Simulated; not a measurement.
# Sn: pulling the crystal apart, part 2 of 3

The task, for Sn: open the crystal across a (0 1 1) plane.

DFT PBEsol, scalar-relativistic, plane waves, PAW. The steps go on from the part before.

## Step 8: Point d = 3.00 Å

The input, input.yaml:

```yaml
crystal:
  lattice:
    - [-1.726539, 1.775547, -2.338342]
    - [-1.726539, -1.775547, 2.338342]
    - [0.0, 13.0425524532, 6.4909019311]
  atoms:
    - { symbol: Sn, position: [0.0848862387, -0.0848862387, 0.6915964317] }
    - { symbol: Sn, position: [0.2621266055, 0.7378733945, 0.0987994902] }
    - { symbol: Sn, position: [0.5363798166, 0.4636201834, 0.2963984707] }
    - { symbol: Sn, position: [0.8106330276, 0.1893669724, 0.4939974512] }
basis:
  ecutwfc: 420
kpoints:
  mp_grid: { grid: [16, 16, 4] }
hamiltonian:
  xc: pbesol
scf:
  occupations: { method: gaussian, width: 0.15 }
output:
  forces: true
  stress: true
  eigenvalues: true
```

Launch:

```bash
$ dft run input.yaml --threads 2 --pin off --max-ram 5120MiB --backend cpu --events-out ev --progress --plain --runs-dir out
```

Log (excerpt; [...] marks lines left out):

```text
Warning: RAYON_NUM_THREADS=2 ignored (pool sized by the plan → 2); use --threads N
[...]
Pseudopotentials: kind: paw
Pseudopotential: Sn, paw, valence charge 14, recommended cutoff 420 eV (normal), Sn.paw
Functional definition: PBEsol
[...]
Crystal: 4 atoms, lattice volume = 145.108 Å³
Basis set: ecut = 420 eV, 2823 PW (Γ), exchange–correlation on 48×48×200 points (8 copies of the dense FFT grid, shifted against one another)
[...]
--- Forces (eV/Å), atoms counted from 1 ---
  atom   1  Sn    -0.00000000    -0.30204778    -0.21822547
  atom   2  Sn     0.00000000     0.30204778     0.21822547
  atom   3  Sn    -0.00000000    -0.18033722    -0.15075342
  atom   4  Sn     0.00000000     0.18033722     0.15075342
[...]
--- Stress (GPa, compression-positive) ---
       -3.951330      -0.000000       0.000000
       -0.000000      -3.565203       0.595179
        0.000000       0.595179      -3.651894
  P = ⅓ Tr σ = -3.7228 GPa (-37.228 kbar)
--- Band table (eV; the first three rows and the last of 282) ---
[...]
```

Run time: 38 s. Hardware: 2 threads of AMD EPYC 7R43 (Zen 3), shared host; peak memory 1.1 GiB.

## Step 9: Point d = 0.50 Å

The input, input.yaml:

```yaml
crystal:
  lattice:
    - [-1.726539, 1.775547, -2.338342]
    - [-1.726539, -1.775547, 2.338342]
    - [0.0, 11.0514937422, 4.9790536552]
  atoms:
    - { symbol: Sn, position: [0.0171418797, -0.0171418797, 0.8379635857] }
    - { symbol: Sn, position: [0.25244884, 0.74755116, 0.1197090837] }
    - { symbol: Sn, position: [0.5073465199, 0.4926534801, 0.359127251] }
    - { symbol: Sn, position: [0.7622441998, 0.2377558002, 0.5985454184] }
basis:
  ecutwfc: 420
kpoints:
  mp_grid: { grid: [16, 16, 4] }
hamiltonian:
  xc: pbesol
scf:
  occupations: { method: gaussian, width: 0.15 }
output:
  forces: true
  stress: true
  eigenvalues: true
```

Launch:

```bash
$ dft run input.yaml --threads 2 --pin off --max-ram 5120MiB --backend cpu --events-out ev --progress --plain --runs-dir out
```

Log (excerpt; [...] marks lines left out):

```text
[...]
SCF converged after 7 iterations
Free energy (F): -23798.745419 eV
[...]
E sigma→0 (E₀):  -23798.731343 eV
Entropy (-TS):   -0.028152 eV (-7.038 meV/atom)
Fermi energy:    9.378373 eV
[...]
--- Forces (eV/Å), atoms counted from 1 ---
  atom   1  Sn     0.00000000     0.06233292     0.06239714
  atom   2  Sn     0.00000000    -0.06233292    -0.06239714
  atom   3  Sn     0.00000000    -0.06250877    -0.05413934
  atom   4  Sn     0.00000000     0.06250877     0.05413934
[...]
--- Stress (GPa, compression-positive) ---
       -4.210127       0.000000       0.000000
        0.000000      -4.604235      -0.203251
        0.000000      -0.203251      -4.570670
  P = ⅓ Tr σ = -4.4617 GPa (-44.617 kbar)
--- Band table (eV; the first three rows and the last of 282) ---
[...]
```

Run time: 33 s. Hardware: 2 threads of AMD EPYC 7R43 (Zen 3), shared host; peak memory 0.99 GiB.

## Step 10: Variant: lower_state_search light, scf.algorithm density_mixing

Edit input.yaml of step 9 so:

```diff
@@ -18,5 +18,7 @@
   occupations: { method: gaussian, width: 0.15 }
+  lower_state_search: light
+  algorithm: density_mixing
 output:
   forces: true
+  eigenvalues: true
   stress: true
-  eigenvalues: true
```

Launch:

```bash
$ dft run input.yaml --threads 2 --pin off --max-ram 5120MiB --backend cpu --events-out ev --progress --plain --runs-dir out
```

Log (excerpt; [...] marks lines left out):

```text
Warning: RAYON_NUM_THREADS=2 ignored (pool sized by the plan → 2); use --threads N
[...]
[... 3 set-up lines as earlier in the session ...]
[...]
Crystal: 4 atoms, lattice volume = 119.762 Å³
Basis set: ecut = 420 eV, 2337 PW (Γ), exchange–correlation on 48×48×180 points (8 copies of the dense FFT grid, shifted against one another)
[...]
--- Forces (eV/Å), atoms counted from 1 ---
  atom   1  Sn     0.00000000     0.06233292     0.06239714
  atom   2  Sn     0.00000000    -0.06233292    -0.06239714
  atom   3  Sn     0.00000000    -0.06250877    -0.05413934
  atom   4  Sn     0.00000000     0.06250877     0.05413934
[...]
--- Stress (GPa, compression-positive) ---
       -4.210127       0.000000       0.000000
        0.000000      -4.604235      -0.203251
        0.000000      -0.203251      -4.570670
  P = ⅓ Tr σ = -4.4617 GPa (-44.617 kbar)
--- Band table (eV; the first three rows and the last of 282) ---
[...]
```

Run time: 31 s. Hardware: 2 threads of AMD EPYC 7R43 (Zen 3), shared host; peak memory 0.99 GiB.

```
    run     ending  energy change  pressure (GPa)  gap (eV)  force (eV/Å)  cycles  time
 step 9  converged              0            -4.5      0.00          0.09       7  33 s
variant  converged   0.0 meV/atom            -4.5      0.00          0.09       7  31 s
```

The changed input (search for lower states and solver) leaves the energy the same to the digits printed.

## Step 11: Point d = 2.00 Å

The input, input.yaml:

```yaml
crystal:
  lattice:
    - [-1.726539, 1.775547, -2.338342]
    - [-1.726539, -1.775547, 2.338342]
    - [0.0, 12.2461289688, 5.8861626207]
  atoms:
    - { symbol: Sn, position: [0.0608417164, -0.0608417164, 0.7435465623] }
    - { symbol: Sn, position: [0.2586916738, 0.7413083262, 0.1062209375] }
    - { symbol: Sn, position: [0.5260750213, 0.4739249787, 0.3186628124] }
    - { symbol: Sn, position: [0.7934583689, 0.2065416311, 0.5311046873] }
basis:
  ecutwfc: 420
kpoints:
  mp_grid: { grid: [16, 16, 4] }
hamiltonian:
  xc: pbesol
scf:
  occupations: { method: gaussian, width: 0.15 }
output:
  forces: true
  stress: true
  eigenvalues: true
```

Launch:

```bash
$ dft run input.yaml --threads 2 --pin off --max-ram 5120MiB --backend cpu --events-out ev --progress --plain --runs-dir out
```

Log (excerpt; [...] marks lines left out):

```text
[...]
SCF converged after 6 iterations
Free energy (F): -23798.403289 eV
[...]
E sigma→0 (E₀):  -23798.391442 eV
Entropy (-TS):   -0.023695 eV (-5.924 meV/atom)
Fermi energy:    7.850649 eV
[...]
--- Forces (eV/Å), atoms counted from 1 ---
  atom   1  Sn     0.00000000    -0.23893689    -0.17122846
  atom   2  Sn    -0.00000000     0.23893689     0.17122846
  atom   3  Sn     0.00000000    -0.16814485    -0.13953620
  atom   4  Sn    -0.00000000     0.16814485     0.13953620
[...]
--- Stress (GPa, compression-positive) ---
       -4.208669       0.000000       0.000000
        0.000000      -4.059141       0.436682
        0.000000       0.436682      -4.051280
  P = ⅓ Tr σ = -4.1064 GPa (-41.064 kbar)
--- Band table (eV; the first three rows and the last of 282) ---
[...]
```

It took 31 s on 2 threads of AMD EPYC 7R43 (Zen 3), shared host; peak memory 1.1 GiB.

## Step 12: Variant: occupations.width 0.05

Edit input.yaml of step 11 so:

```diff
@@ -17,6 +17,6 @@
 scf:
-  occupations: { method: gaussian, width: 0.15 }
+  occupations: { method: gaussian, width: 0.05 }
 output:
   forces: true
+  eigenvalues: true
   stress: true
-  eigenvalues: true
```

Launch:

```bash
$ dft run input.yaml --threads 2 --pin off --max-ram 5120MiB --backend cpu --events-out ev --progress --plain --runs-dir out
```

Log (excerpt; [...] marks lines left out):

```text
Warning: RAYON_NUM_THREADS=2 ignored (pool sized by the plan → 2); use --threads N
[...]
[... 3 set-up lines as earlier in the session ...]
[...]
Crystal: 4 atoms, lattice volume = 134.970 Å³
Basis set: ecut = 420 eV, 2647 PW (Γ), exchange–correlation on 48×48×192 points (8 copies of the dense FFT grid, shifted against one another)
[...]
--- Forces (eV/Å), atoms counted from 1 ---
  atom   1  Sn     0.00000000    -0.23295810    -0.17092582
  atom   2  Sn    -0.00000000     0.23295810     0.17092582
  atom   3  Sn     0.00000000    -0.16498284    -0.13848195
  atom   4  Sn    -0.00000000     0.16498284     0.13848195
[...]
--- Stress (GPa, compression-positive) ---
       -4.232505       0.000000       0.000000
        0.000000      -4.021184       0.470147
        0.000000       0.470147      -4.081626
  P = ⅓ Tr σ = -4.1118 GPa (-41.118 kbar)
--- Band table (eV; the first three rows and the last of 282) ---
[...]
```

Wall time 40 s (2 threads of AMD EPYC 7R43 (Zen 3), shared host); peak memory 1.1 GiB.

```
    run     ending        energy change  pressure (GPa)  gap (eV)  force (eV/Å)  cycles  time
step 11  converged                    0            -4.1      0.00          0.29       6  31 s
variant  converged  -0.2 meV/atom (σ→0)            -4.1      0.00          0.29       7  40 s
```

Changing the smearing hardly moves the energy: -0.2 meV/atom. Cost: 7 SCF cycles against 6.

## Step 13: At d = 6.00 Å

The input, input.yaml:

```yaml
crystal:
  lattice:
    - [-1.726539, 1.775547, -2.338342]
    - [-1.726539, -1.775547, 2.338342]
    - [0.0, 15.4318229064, 8.3051198621]
  atoms:
    - { symbol: Sn, position: [0.1403537574, -0.1403537574, 0.5717543817] }
    - { symbol: Sn, position: [0.2700505368, 0.7299494632, 0.0816791974] }
    - { symbol: Sn, position: [0.5601516103, 0.4398483897, 0.2450375922] }
    - { symbol: Sn, position: [0.8502526839, 0.1497473161, 0.4083959869] }
basis:
  ecutwfc: 420
kpoints:
  mp_grid: { grid: [16, 16, 4] }
hamiltonian:
  xc: pbesol
scf:
  occupations: { method: gaussian, width: 0.15 }
output:
  forces: true
  stress: true
  eigenvalues: true
```

Launch:

```bash
$ dft run input.yaml --threads 2 --pin off --max-ram 5120MiB --backend cpu --events-out ev --progress --plain --runs-dir out
```

Log (excerpt; [...] marks lines left out):

```text
[...]
SCF converged after 6 iterations
Free energy (F): -23798.348881 eV
[...]
E sigma→0 (E₀):  -23798.336836 eV
Entropy (-TS):   -0.024090 eV (-6.023 meV/atom)
Fermi energy:    5.106435 eV
[...]
--- Forces (eV/Å), atoms counted from 1 ---
  atom   1  Sn     0.00000000    -0.31604445    -0.22874875
  atom   2  Sn     0.00000000     0.31604445     0.22874875
  atom   3  Sn     0.00000000    -0.18323449    -0.15332877
  atom   4  Sn     0.00000000     0.18323449     0.15332877
[...]
--- Stress (GPa, compression-positive) ---
       -3.276440      -0.000000       0.000000
       -0.000000      -2.892796       0.541006
        0.000000       0.541006      -2.990132
  P = ⅓ Tr σ = -3.0531 GPa (-30.531 kbar)
--- Band table (eV; the first three rows and the last of 282) ---
[...]
```

Wall time 42 s (2 threads of AMD EPYC 7R43 (Zen 3), shared host); peak memory 1.3 GiB.

## Step 14: At d = -0.30 Å

The input, input.yaml:

```yaml
crystal:
  lattice:
    - [-1.726539, 1.775547, -2.338342]
    - [-1.726539, -1.775547, 2.338342]
    - [0.0, 10.4143549547, 4.4952622069]
  atoms:
    - { symbol: Sn, position: [-0.0110322746, 0.0110322746, 0.8988361195] }
    - { symbol: Sn, position: [0.2484239608, 0.7515760392, 0.1284051599] }
    - { symbol: Sn, position: [0.4952718823, 0.5047281177, 0.3852154798] }
    - { symbol: Sn, position: [0.7421198039, 0.2578801961, 0.6420257996] }
basis:
  ecutwfc: 420
kpoints:
  mp_grid: { grid: [16, 16, 4] }
hamiltonian:
  xc: pbesol
scf:
  occupations: { method: gaussian, width: 0.15 }
output:
  forces: true
  stress: true
  eigenvalues: true
  write_density: true
  write_potential: true
  elf: true
  volumetric_format: npy
```

Launch:

```bash
$ dft run input.yaml --threads 2 --pin off --max-ram 5120MiB --backend cpu --events-out ev --progress --plain --runs-dir out
```

Log:

```text
Warning: RAYON_NUM_THREADS=2 ignored (pool sized by the plan → 2); use --threads N
[... 6 set-up lines as earlier in the session ...]
Crystal: 4 atoms, lattice volume = 111.651 Å³
Basis set: ecut = 420 eV, 2171 PW (Γ), exchange–correlation on 48×48×160 points (8 copies of the dense FFT grid, shifted against one another)
Bands: 34, of which v1, the nominal top of the filled ones, is band 28 counted from 1 (27 counted from 0)
[... 1 set-up line as earlier in the session ...]
Space group: C2/m (ITA 12), of the structure as read, at distance tolerance 4.8e-5 Å
k-points: 282 of 1024
[... 7 set-up lines as earlier in the session ...]
SCF iter   1: F=—  HF=-23798.947491 eV  |F-HF|=—  |Δ(HF+E_count)|=         —  Δρ=2.39e-3  dr2=7.89e-3  ethr=1.77e-3  ⟨swp⟩=7.1  Hψ=40730  notcnv=0
preconditioner: auto → Kerker (q_TF=auto, 2.432 Å⁻¹)  [metal: Δε(μ)=0.003 eV  Ē_g=19.046 eV  σ=0.150 eV  W_gap=0.01  n_scr=32 (ndim 8)  ℏωp=26.3 eV  f_vac=0.000  D(μ)=2.23/eV (n_scr^D=6)]
SCF iter   2: F=—  HF=-23798.942355 eV  |F-HF|=—  |Δ(HF+E_count)|=   5.14e-3  Δρ=1.69e-3  dr2=3.60e-3  ethr=1.41e-5  ⟨swp⟩=2.9  Hψ=19952  notcnv=0
SCF iter   3: F=—  HF=-23798.942125 eV  |F-HF|=—  |Δ(HF+E_count)|=   2.30e-4  Δρ=1.19e-3  dr2=9.23e-4  ethr=6.43e-6  ⟨swp⟩=2.0  Hψ=17212  notcnv=0
SCF iter   4: F=—  HF=-23798.941688 eV  |F-HF|=—  |Δ(HF+E_count)|=   4.37e-4  Δρ=7.43e-4  dr2=3.93e-4  ethr=1.65e-6  ⟨swp⟩=2.0  Hψ=15558  notcnv=0
SCF iter   5: F=—  HF=-23798.941406 eV  |F-HF|=—  |Δ(HF+E_count)|=   2.82e-4  Δρ=6.85e-5  dr2=6.33e-6  ethr=7.01e-7  ⟨swp⟩=2.0  Hψ=17201  notcnv=0
SCF iter   6: F=—  HF=-23798.941406 eV  |F-HF|=—  |Δ(HF+E_count)|=   8.53e-7  Δρ=1.44e-5  dr2=3.40e-7  ethr=1.13e-8  ⟨swp⟩=2.8  Hψ=17497  notcnv=0
SCF iter   7: F=—  HF=-23798.941406 eV  |F-HF|=—  |Δ(HF+E_count)|=   1.30e-7  Δρ=1.95e-5  dr2=2.69e-7  ethr=1.79e-10  ⟨swp⟩=12.7  Hψ=78120  notcnv=0
SCF iter   8: F=-23798.941405 eV  HF=-23798.941405 eV  |F-HF|=1.55e-8  |Δ(HF+E_count)|=   1.73e-7  Δρ=3.93e-6  dr2=1.32e-8  ethr=1.79e-10  ⟨swp⟩=7.2  Hψ=63361  notcnv=0
SCF 1 converged in 8 iterations: F = -23798.941405 eV  dr2 = 1.32e-8
SCF converged after 8 iterations
Free energy (F): -23798.941405 eV
Harris-Foulkes:  -23798.941405 eV  (|F-HF|=1.55e-8)
Internal energy: -23798.916306 eV  (E = F + TS)
E sigma→0 (E₀):  -23798.928856 eV
Entropy (-TS):   -0.025100 eV (-6.275 meV/atom)
Fermi energy:    10.376158 eV
--- Per-component energies (eV) ---
  E_band       = -349.097208
  E_kinetic    = 744.199050
  E_local      = -3409.775537  (includes V_loc(G=0)·N_el)
  E_nonlocal   = -123.902826
  E_hartree    = 2117.647448
  E_xc         = -1518.375712
  E_vxc        = -388.636754  (∫ρ·V_xc dr)
  E_paw        = -16252.658337  (= ΣΔE_a)
  E_vpaw       = -1406.284624  (= ΣTr[D̂ρ^β])
  E_aug_tail   = -0.000002  (compensation charges beyond the density's cutoff)
  E_ewald      = -5357.189749
  E_core_change = 1.139359  (= ΣΔE_core)
  E_smearing   = -0.025100  (= −TS)
  E_closure    = -0.000000  (closes the sum)
  Σ components = -23798.941405   (vs F -23798.941405, Δ=0.00e0)
--- Forces (eV/Å), atoms counted from 1 ---
  atom   1  Sn     0.00000000    -0.30280146    -0.28398391
  atom   2  Sn     0.00000000     0.30280146     0.28398391
  atom   3  Sn     0.00000000     0.02281924     0.02341264
  atom   4  Sn     0.00000000    -0.02281924    -0.02341264
  max |Σ_I F_I| component: 0.00e0 eV/Å
--- Stress (GPa, compression-positive) ---
       -2.116685       0.000000       0.000000
        0.000000      -2.417581       0.510247
        0.000000       0.510247      -2.046962
  P = ⅓ Tr σ = -2.1937 GPa (-21.937 kbar)
--- Band table (eV; the first three rows and the last of 282) ---
  k-point 0: bands = ["-11.1351", "-11.1312", "-11.1241", "-11.1181", "-11.1022", "-11.0980", "-11.0929", "-11.0866", "-11.0862", "-11.0846", "-11.0722", "-11.0720", "-11.0556", "-11.0280", "-11.0206", "-11.0103", "-11.0055", "-11.0055", "-10.9708", "-10.9415", "-0.6899", "0.5292", "0.8766", "3.7544", "5.9130", "11.3332", "11.6697", "15.3392", "16.1357", "16.2997", "16.5298", "16.6500", "16.7269", "17.4250"]
  k-point 1: bands = ["-11.1331", "-11.1297", "-11.1241", "-11.1179", "-11.1037", "-11.0976", "-11.0936", "-11.0893", "-11.0851", "-11.0846", "-11.0730", "-11.0723", "-11.0571", "-11.0371", "-11.0213", "-11.0131", "-10.9976", "-10.9912", "-10.9739", "-10.9459", "-0.6311", "0.1499", "1.4239", "3.2091", "6.6265", "9.6798", "13.4356", "15.3847", "16.0211", "16.1492", "16.5115", "16.8952", "16.9193", "17.2535"]
  k-point 2: bands = ["-11.1309", "-11.1279", "-11.1241", "-11.1176", "-11.1056", "-11.0966", "-11.0946", "-11.0905", "-11.0860", "-11.0845", "-11.0736", "-11.0727", "-11.0586", "-11.0418", "-11.0216", "-11.0144", "-10.9894", "-10.9793", "-10.9784", "-10.9527", "-0.5417", "-0.0893", "2.0940", "2.4662", "7.9162", "8.1394", "15.1078", "15.4505", "15.7936", "15.8464", "16.1661", "16.4408", "17.1532", "17.1661"]
  k-point 281: bands = ["-11.1850", "-11.1456", "-11.1398", "-11.1321", "-11.1137", "-11.1026", "-11.0997", "-11.0817", "-11.0750", "-11.0700", "-10.9958", "-10.9887", "-10.9837", "-10.9817", "-10.9696", "-10.9629", "-10.9552", "-10.9527", "-10.9482", "-10.9433", "3.2528", "3.5923", "4.8329", "4.9523", "6.2084", "6.4790", "8.4903", "8.5575", "10.4921", "10.6686", "12.1286", "12.5607", "14.6738", "14.6755"]
```

Run time: 44 s. Hardware: 2 threads of AMD EPYC 7R43 (Zen 3), shared host; peak memory 0.95 GiB.

Axes a, b and c in the maps are those of this run's conventional cell (a, b, c = 5.872, 3.453, 11.343 Å).

Density in a lattice plane of the grid's cell (edges 5.87 and 11.34 Å, at 0.000 of the third edge), which holds Sn.

Values in e/Å³, 12 rows by 6 columns:
```
12.81  0.81  0.09  0.12  0.10  0.35
 1.96  0.20  0.09  0.09  0.07  0.32
 0.11  0.15  0.28  0.09  0.05  0.10
 0.12  2.51  5.90  0.17  0.10  0.11
 0.12  1.65  0.86  0.10  0.10  0.08
 0.07  0.12  0.11  0.20  0.15  0.05
 0.12  0.10  0.31  8.92  0.66  0.09
 0.10  0.08  0.43  3.88  0.24  0.09
 0.08  0.05  0.11  0.13  0.13  0.19
 0.15  0.09  0.11  0.11  1.79  3.89
 0.12  0.12  0.09  0.14  3.02  1.41
 0.30  0.22  0.07  0.10  0.18  0.15
```
Columns run along the first of these edges and rows up along the second, over one cell in 6 and 12 even steps from the bottom left corner. Atoms in the plane (fractional): Sn at (0.01, 0.90), Sn at (0.75, 0.13), Sn at (0.50, 0.39), Sn at (0.26, 0.64).

ELF in the same plane.

Ten even steps from '0' (0.00) to '9' (0.37):
```
349844666798
019966765893
379756654896
997676432699
768999632467
699569954565
893008966776
994169866655
799998666533
478768999622
666699779844
776893019966
665993069856
433799998665
522478877999
843566699889
956666894019
866655982058
777533788888
889733589989
```
Columns run along the first of these edges and rows up along the second, over one cell in 12 and 20 even steps from the bottom left corner. Atoms in the plane (fractional): Sn at (0.01, 0.90), Sn at (0.75, 0.13), Sn at (0.50, 0.39), Sn at (0.26, 0.64).

Both are smooth fields of the valence electrons: close to the nuclei they are not physical.

## Step 15: Changed: xc rpbe, chi_scale 0.0, accuracy low

Edit input.yaml of step 14 so:

```diff
@@ -15,12 +15,10 @@
 hamiltonian:
-  xc: pbesol
+  xc: rpbe
 scf:
   occupations: { method: gaussian, width: 0.15 }
+  initial_density: { chi_scale: 0.0 }
 output:
   forces: true
+  eigenvalues: true
   stress: true
-  eigenvalues: true
-  write_density: true
-  write_potential: true
-  elf: true
-  volumetric_format: npy
+accuracy: low
```

Launch:

```bash
$ dft run input.yaml --threads 2 --pin off --max-ram 5120MiB --backend cpu --events-out ev --progress --plain --runs-dir out
```

Log (excerpt; [...] marks lines left out):

```text
Warning: RAYON_NUM_THREADS=2 ignored (pool sized by the plan → 2); use --threads N
[...]
[... 2 set-up lines as earlier in the session ...]
Functional definition: RPBE
[...]
Crystal: 4 atoms, lattice volume = 111.651 Å³
Basis set: ecut = 420 eV, 2171 PW (Γ), exchange–correlation on 48×48×160 points (8 copies of the dense FFT grid, shifted against one another)
[...]
--- Forces (eV/Å), atoms counted from 1 ---
  atom   1  Sn     0.00000000    -0.36202689    -0.33270405
  atom   2  Sn     0.00000000     0.36202689     0.33270405
  atom   3  Sn     0.00000000     0.02359678     0.02396602
  atom   4  Sn     0.00000000    -0.02359678    -0.02396602
[...]
--- Stress (GPa, compression-positive) ---
        1.979403       0.000000       0.000000
        0.000000       1.617931       0.597354
        0.000000       0.597354       2.054703
  P = ⅓ Tr σ = 1.8840 GPa (18.840 kbar)
--- Band table (eV; the first three rows and the last of 282) ---
[...]
```

Wall time 30 s (2 threads of AMD EPYC 7R43 (Zen 3), shared host); peak memory 0.93 GiB.

```
    run     ending   energy change  pressure (GPa)  gap (eV)  force (eV/Å)  cycles  time
step 14  converged               -            -2.2      0.00          0.42       8  44 s
variant  converged  not comparable             1.9      0.00          0.49       7  30 s
```

After a change of functional the difference of the totals has no physical meaning; the pressure goes from -2.2 to 1.9 GPa and the largest force goes from 0.42 to 0.49 eV/Å. At this fixed cell a higher pressure means that this functional prefers a larger volume than the reference.

## Step 16: Point d = 0.25 Å

The input, input.yaml:

```yaml
crystal:
  lattice:
    - [-1.726539, 1.775547, -2.338342]
    - [-1.726539, -1.775547, 2.338342]
    - [0.0, 10.8523878711, 4.8278688276]
  atoms:
    - { symbol: Sn, position: [0.0087562543, -0.0087562543, 0.8560814061] }
    - { symbol: Sn, position: [0.2512508935, 0.7487491065, 0.1222973437] }
    - { symbol: Sn, position: [0.5037526804, 0.4962473196, 0.3668920312] }
    - { symbol: Sn, position: [0.7562544673, 0.2437455327, 0.6114867186] }
basis:
  ecutwfc: 420
kpoints:
  mp_grid: { grid: [16, 16, 4] }
hamiltonian:
  xc: pbesol
scf:
  occupations: { method: gaussian, width: 0.15 }
output:
  forces: true
  stress: true
  eigenvalues: true
```

Launch:

```bash
$ dft run input.yaml --threads 2 --pin off --max-ram 5120MiB --backend cpu --events-out ev --progress --plain --runs-dir out
```

Log (excerpt; [...] marks lines left out):

```text
[...]
SCF converged after 8 iterations
Free energy (F): -23798.843055 eV
[...]
E sigma→0 (E₀):  -23798.829426 eV
Entropy (-TS):   -0.027257 eV (-6.814 meV/atom)
Fermi energy:    9.677904 eV
[...]
--- Forces (eV/Å), atoms counted from 1 ---
  atom   1  Sn     0.00000000     0.07808343     0.07289346
  atom   2  Sn    -0.00000000    -0.07808343    -0.07289346
  atom   3  Sn     0.00000000    -0.02528215    -0.02358944
  atom   4  Sn    -0.00000000     0.02528215     0.02358944
[...]
--- Stress (GPa, compression-positive) ---
       -3.893826      -0.000000       0.000000
       -0.000000      -4.432013      -0.295057
        0.000000      -0.295057      -4.223614
  P = ⅓ Tr σ = -4.1832 GPa (-41.832 kbar)
--- Band table (eV; the first three rows and the last of 282) ---
[...]
```

Run time: 30 s. Hardware: 2 threads of AMD EPYC 7R43 (Zen 3), shared host; peak memory 0.98 GiB.

[end of part 2 of 3]
